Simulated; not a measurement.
# Si₃NH₉: one molecule under many settings, part 2 of 2

Gaussian basis; the settings change from run to run. The steps go on from the part before.

**7. BHLYP/def2-mTZVP**

Set apart from the defaults: atoms shaken by 0.08 Å, D3(BJ) with three-body dispersion.

in.yaml reads:

```yaml
crystal:
  periodic: [false, false, false]
  atoms:
    - {symbol: N, position_ang: [-1.481918, 1.241677, -0.525716]}
    - {symbol: Si, position_ang: [-0.035007, 0.449974, -0.414937]}
    - {symbol: Si, position_ang: [0.951282, 0.636204, 1.720508]}
    - {symbol: Si, position_ang: [-0.162947, -1.766126, -1.090240]}
    - {symbol: H, position_ang: [-1.491990, 2.187793, 0.047066]}
    - {symbol: H, position_ang: [-2.060846, 1.104073, -1.213865]}
    - {symbol: H, position_ang: [1.096483, 1.048783, -1.521336]}
    - {symbol: H, position_ang: [0.096951, -0.133363, 2.596262]}
    - {symbol: H, position_ang: [0.948618, 2.102757, 2.076012]}
    - {symbol: H, position_ang: [2.464790, -0.031837, 1.953156]}
    - {symbol: H, position_ang: [-0.814070, -1.969163, -2.350046]}
    - {symbol: H, position_ang: [-1.038111, -2.397140, 0.025045]}
    - {symbol: H, position_ang: [1.304609, -2.524528, -1.167013]}
basis:
  gaussian: {orbitals: def2-mTZVP}
hamiltonian: {xc: {name: BHLYP}, dispersion: d3bjatm}
output: {forces: true}
```

Launch:

```
$ dft run in.yaml --threads 4 --pin off --events-out ev --progress --plain --max-ram 10444MiB
```

What it wrote, shortened:

```text
Functional definition: BHLYP
  name "BHLYP"
  cite "Becke, J. Chem. Phys. 98, 1372 (1993) doi:10.1063/1.464304"
  cite "Becke, Phys. Rev. A 38, 3098 (1988) doi:10.1103/PhysRevA.38.3098"
  cite "Lee, Yang & Parr, Phys. Rev. B 37, 785 (1988) doi:10.1103/PhysRevB.37.785"
[...]
1029 factors; integrals over basis functions are off by at most 9.7e-4 eV
[...]
mean field -25267.70142047 eV, -928.5709001390 hartree, gradient 8.3e-5 eV, S^2 0.000000; 0 other end points of the search recorded, 0 dependent functions left out
[...]
reference -25267.70163680 eV, -928.5709080891 hartree; 29, 29 occupied and 83, 83 virtual orbitals, 1029 factors
Total energy: -25268.19198549 eV, -928.5889280712 hartree
Atom 0 at    -1.481918     1.241677    -0.525716 Å, force     2.867174     4.203180     6.835249 eV/Å
Atom 1 at    -0.035007     0.449974    -0.414937 Å, force     4.181602    -0.348657    -1.915169 eV/Å
[...]
Atom 3 at    -0.162947    -1.766126    -1.090240 Å, force     1.302553    -1.434733     1.756100 eV/Å
Atom 4 at    -1.491990     2.187793     0.047066 Å, force    -0.749350    -2.894447    -2.359005 eV/Å
Atom 5 at    -2.060846     1.104073    -1.213865 Å, force    -4.073660    -0.174888    -4.233230 eV/Å
Atom 6 at     1.096483     1.048783    -1.521336 Å, force    -1.332498    -0.613039     1.498866 eV/Å
Atom 7 at     0.096951    -0.133363     2.596262 Å, force    -0.363750    -0.098056     0.550779 eV/Å
Atom 8 at     0.948618     2.102757     2.076012 Å, force     0.089483    -0.614522     0.054599 eV/Å
Atom 9 at     2.464790    -0.031837     1.953156 Å, force    -2.132132     1.099272    -0.610675 eV/Å
Atom 10 at    -0.814070    -1.969163    -2.350046 Å, force    -0.390516    -0.066007    -0.755713 eV/Å
Atom 11 at    -1.038111    -2.397140     0.025045 Å, force     0.715889     0.118357    -0.932302 eV/Å
Atom 12 at     1.304609    -2.524528    -1.167013 Å, force    -2.012449     1.122730     0.208010 eV/Å
Dipole moment:    -0.321478     0.289068    -0.016278 e Å
```

It took 0.6 s on 4 threads of AMD EPYC 9R45, shared host.

Largest force 8.521 eV/Å, dipole 2.08 D.

**8. PBE-QIDH/x2c-TZVPPall**

Options: finite nuclei.

in.yaml reads:

```yaml
crystal:
  periodic: [false, false, false]
  atoms:
    - {symbol: N, position_ang: [-1.433866, 1.215468, -0.502045]}
    - {symbol: Si, position_ang: [0.118653, 0.456751, -0.457879]}
    - {symbol: Si, position_ang: [0.975921, 0.649448, 1.710826]}
    - {symbol: Si, position_ang: [-0.140584, -1.798429, -1.026056]}
    - {symbol: H, position_ang: [-1.547343, 2.141337, -0.120640]}
    - {symbol: H, position_ang: [-2.029630, 1.086315, -1.304491]}
    - {symbol: H, position_ang: [1.141629, 1.033764, -1.391366]}
    - {symbol: H, position_ang: [0.160425, -0.134304, 2.677267]}
    - {symbol: H, position_ang: [0.980849, 2.073140, 2.153214]}
    - {symbol: H, position_ang: [2.375950, 0.145116, 1.746729]}
    - {symbol: H, position_ang: [-0.850604, -1.937624, -2.329561]}
    - {symbol: H, position_ang: [-0.925773, -2.521928, 0.009970]}
    - {symbol: H, position_ang: [1.194973, -2.443754, -1.151167]}
basis:
  gaussian: {orbitals: x2c-TZVPPall, nuclear_model: gaussian}
hamiltonian: {xc: {name: PBE-QIDH}}
output: {forces: true}
```

Same command.

What it wrote, shortened:

```text
Functional definition: PBE-QIDH
  name "PBE-QIDH"
  cite "Brémond, Sancho-García, Pérez-Jiménez & Adamo, J. Chem. Phys. 141, 031101 (2014) doi:10.1063/1.4890314"
  cite "Perdew, Burke & Ernzerhof, Phys. Rev. Lett. 77, 3865 (1996) doi:10.1103/PhysRevLett.77.3865"
[...]
1600 factors; integrals over basis functions are off by at most 9.5e-4 eV
[...]
mean field -25296.31196701 eV, -929.6223183314 hartree, gradient 7.9e-6 eV, S^2 0.000000; 0 other end points of the search recorded, 0 dependent functions left out
16 core orbitals not correlated: weight in the atoms' cores, before any rotation towards them, 1.000 or more for the frozen orbitals, at most 0.000 for the correlated occupied ones
reference -25296.31198295 eV, -929.6223189172 hartree; 13, 13 occupied and 254, 254 virtual orbitals, 1600 factors
second order -18.51331610 eV of doubles, -0.00000000 eV of singles
[...]
Atom 3 at    -0.140584    -1.798429    -1.026056 Å, force    -0.019578    -0.128558    -0.048509 eV/Å
Atom 4 at    -1.547343     2.141337    -0.120640 Å, force     0.019383    -0.205441    -0.110695 eV/Å
Atom 5 at    -2.029630     1.086315    -1.304491 Å, force     0.137695     0.053772     0.180233 eV/Å
Atom 6 at     1.141629     1.033764    -1.391366 Å, force    -0.125142    -0.060935     0.105311 eV/Å
Atom 7 at     0.160425    -0.134304     2.677267 Å, force     0.092866     0.087152    -0.111034 eV/Å
Atom 8 at     0.980849     2.073140     2.153214 Å, force    -0.001293    -0.162632    -0.050969 eV/Å
Atom 9 at     2.375950     0.145116     1.746729 Å, force    -0.157322     0.054536    -0.002726 eV/Å
Atom 10 at    -0.850604    -1.937624    -2.329561 Å, force     0.080939     0.016652     0.149212 eV/Å
Atom 11 at    -0.925773    -2.521928     0.009970 Å, force     0.090335     0.083382    -0.116011 eV/Å
Atom 12 at     1.194973    -2.443754    -1.151167 Å, force    -0.150116     0.071233     0.015759 eV/Å
Dipole moment:    -0.173557     0.231940    -0.136257 e Å
```

It took 5.5 s on 4 threads of AMD EPYC 9R45, shared host; peak memory 0.96 GiB.

Largest force 0.234 eV/Å, dipole 1.54 D.

**9. B2PLYP/aug-pcseg-2**

Options: multiplicity 3.

Edit in.yaml of step 8 so:

```diff
@@ -17,4 +17,4 @@
 basis:
-  gaussian: {orbitals: x2c-TZVPPall, nuclear_model: gaussian}
-hamiltonian: {xc: {name: PBE-QIDH}}
-output: {forces: true}
+  gaussian: {orbitals: aug-pcseg-2}
+magnetization: {spin_polarized: true, initial_magnetization: 2}
+hamiltonian: {xc: {name: B2PLYP}}
```

Same command.

What it wrote, shortened:

```text
Functional definition: B2PLYP
  name "B2PLYP"
  cite "Grimme, J. Chem. Phys. 124, 034108 (2006) doi:10.1063/1.2148954"
  cite "Becke, Phys. Rev. A 38, 3098 (1988) doi:10.1103/PhysRevA.38.3098"
  cite "Lee, Yang & Parr, Phys. Rev. B 37, 785 (1988) doi:10.1103/PhysRevB.37.785"
[...]
2448 factors; integrals over basis functions are off by at most 7.6e-4 eV
[...]
mean field -25249.72813976 eV, -927.9103942556 hartree, gradient 5.1e-6 eV, S^2 2.011782; 9 other end points of the search recorded, 0 dependent functions left out
16 core orbitals not correlated: weight in the atoms' cores, before any rotation towards them, 1.000 or more for the frozen orbitals, at most 0.000 for the correlated occupied ones
reference -25249.72838324 eV, -927.9104032036 hartree; 14, 12 occupied and 373, 375 virtual orbitals, 2448 factors
second order -19.42993675 eV of doubles, -0.00000000 eV of singles
Total energy: -25254.97446617 eV, -928.1031931951 hartree
```

It took 39 s on 4 threads of AMD EPYC 9R45, shared host; peak memory 2.9 GiB.

⟨S²⟩ 2.012.

**10. RPBE/aug-pcseg-2**

This run has D3(BJ) with three-body dispersion, high accuracy.

Edit in.yaml of step 9 so:

```diff
@@ -18,3 +18,4 @@
   gaussian: {orbitals: aug-pcseg-2}
-magnetization: {spin_polarized: true, initial_magnetization: 2}
-hamiltonian: {xc: {name: B2PLYP}}
+hamiltonian: {xc: {name: RPBE}, dispersion: d3bjatm}
+accuracy: high
+output: {forces: true}
```

Same command.

What it wrote, shortened:

```text
Functional definition: RPBE
  name "RPBE"
  cite "Hammer, Hansen & Nørskov, Phys. Rev. B 59, 7413 (1999) doi:10.1103/PhysRevB.59.7413"
  cite "Perdew, Burke & Ernzerhof, Phys. Rev. Lett. 77, 3865 (1996) doi:10.1103/PhysRevLett.77.3865"
[...]
6159 factors; integrals over basis functions are off by at most 4.5e-9 eV
[...]
mean field -25269.78047523 eV, -928.6473039924 hartree, gradient 5.9e-8 eV, S^2 0.000000; 0 other end points of the search recorded, 0 dependent functions left out
[...]
reference -25269.78048515 eV, -928.6473043568 hartree; 29, 29 occupied and 374, 374 virtual orbitals, 6159 factors
Total energy: -25271.64507987 eV, -928.7158269490 hartree
Atom 0 at    -1.433866     1.215468    -0.502045 Å, force    -0.173222    -0.093791     0.155097 eV/Å
Atom 1 at     0.118653     0.456751    -0.457879 Å, force     0.280332    -0.276303     0.132340 eV/Å
[...]
Atom 3 at    -0.140584    -1.798429    -1.026056 Å, force     0.027001     0.237879     0.086118 eV/Å
Atom 4 at    -1.547343     2.141337    -0.120640 Å, force    -0.028894     0.299007     0.119024 eV/Å
Atom 5 at    -2.029630     1.086315    -1.304491 Å, force    -0.184753    -0.041446    -0.263119 eV/Å
Atom 6 at     1.141629     1.033764    -1.391366 Å, force     0.137072     0.054741    -0.105132 eV/Å
Atom 7 at     0.160425    -0.134304     2.677267 Å, force    -0.095809    -0.090630     0.106047 eV/Å
Atom 8 at     0.980849     2.073140     2.153214 Å, force    -0.002126     0.167752     0.047487 eV/Å
Atom 9 at     2.375950     0.145116     1.746729 Å, force     0.159806    -0.058233    -0.003673 eV/Å
Atom 10 at    -0.850604    -1.937624    -2.329561 Å, force    -0.083766    -0.011103    -0.152423 eV/Å
Atom 11 at    -0.925773    -2.521928     0.009970 Å, force    -0.089962    -0.077484     0.120557 eV/Å
Atom 12 at     1.194973    -2.443754    -1.151167 Å, force     0.155644    -0.066440    -0.013756 eV/Å
Dipole moment:    -0.170515     0.223068    -0.129572 e Å
```

It took 19 s on 4 threads of AMD EPYC 9R45, shared host; peak memory 5.7 GiB.

Largest force 0.415 eV/Å, dipole 1.49 D.

**11. The runs in one table**

| level | charge | multiplicity | geometry | functions | energy (eV) | time |
| --- | --- | --- | --- | --- | --- | --- |
| BHLYP/ANO-RCC-VTZP | 0 | 1 | shaken | 258 | -25318.403 | 1.9 min |
| B3LYP/6-31++G** | 0 | 1 | relaxed | 142 | -25271.309 | 2.1 s |
| wB97X/ANO-RCC-VTZP | 0 | 1 | relaxed, point charge | 258 | -25322.248 | 9.5 s |
| revPBE0/def2-SVPD | 0 | 1 | relaxed | 164 | -25301.736 | 1.1 s |
| r2SCAN0/6-31G | 0 | 1 | relaxed | 66 | -25261.884 | 1.6 s |
| BHLYP/def2-mTZVP | 0 | 1 | shaken | 112 | -25268.192 | 0.6 s |
| PBE-QIDH/x2c-TZVPPall | 0 | 1 | relaxed | 283 | -25302.483 | 5.5 s |
| B2PLYP/aug-pcseg-2 | 0 | 3 | relaxed | 403 | -25254.974 | 39 s |
| RPBE/aug-pcseg-2 | 0 | 1 | relaxed | 403 | -25271.645 | 19 s |

**12. Results**

The summary covers parts 1 to 2.

| quantity | value |
| --- | --- |
| runs | 9 |
| quickest | BHLYP/def2-mTZVP, 0.6 s |
| slowest | BHLYP/ANO-RCC-VTZP, 1.9 min |
| spread of total energies, same state and geometry | 40.6 eV |
| dipole, same state and geometry | 1.47 to 1.54 D |

What this shows: BHLYP/ANO-RCC-VTZP took 190 times as long as BHLYP/def2-mTZVP. The jobs differ in tasks and options as well as level. Total energies at one charge and spin differ by 41 eV between levels, so only differences within one level mean anything. Some of these runs are scalar-relativistic and others not, which shifts the totals of all-electron atoms past neon by eV; core potentials, where a basis has them, take the core out of the total altogether. At the PBE0-D4/def2-TZVP geometry and in the same state, runs without warnings or point charges leave forces up to 0.51 eV/Å (revPBE0/def2-SVPD), against 21.1 eV/Å where the atoms were moved. At that geometry and state the dipole changes by 5 % between the lowest and highest value.
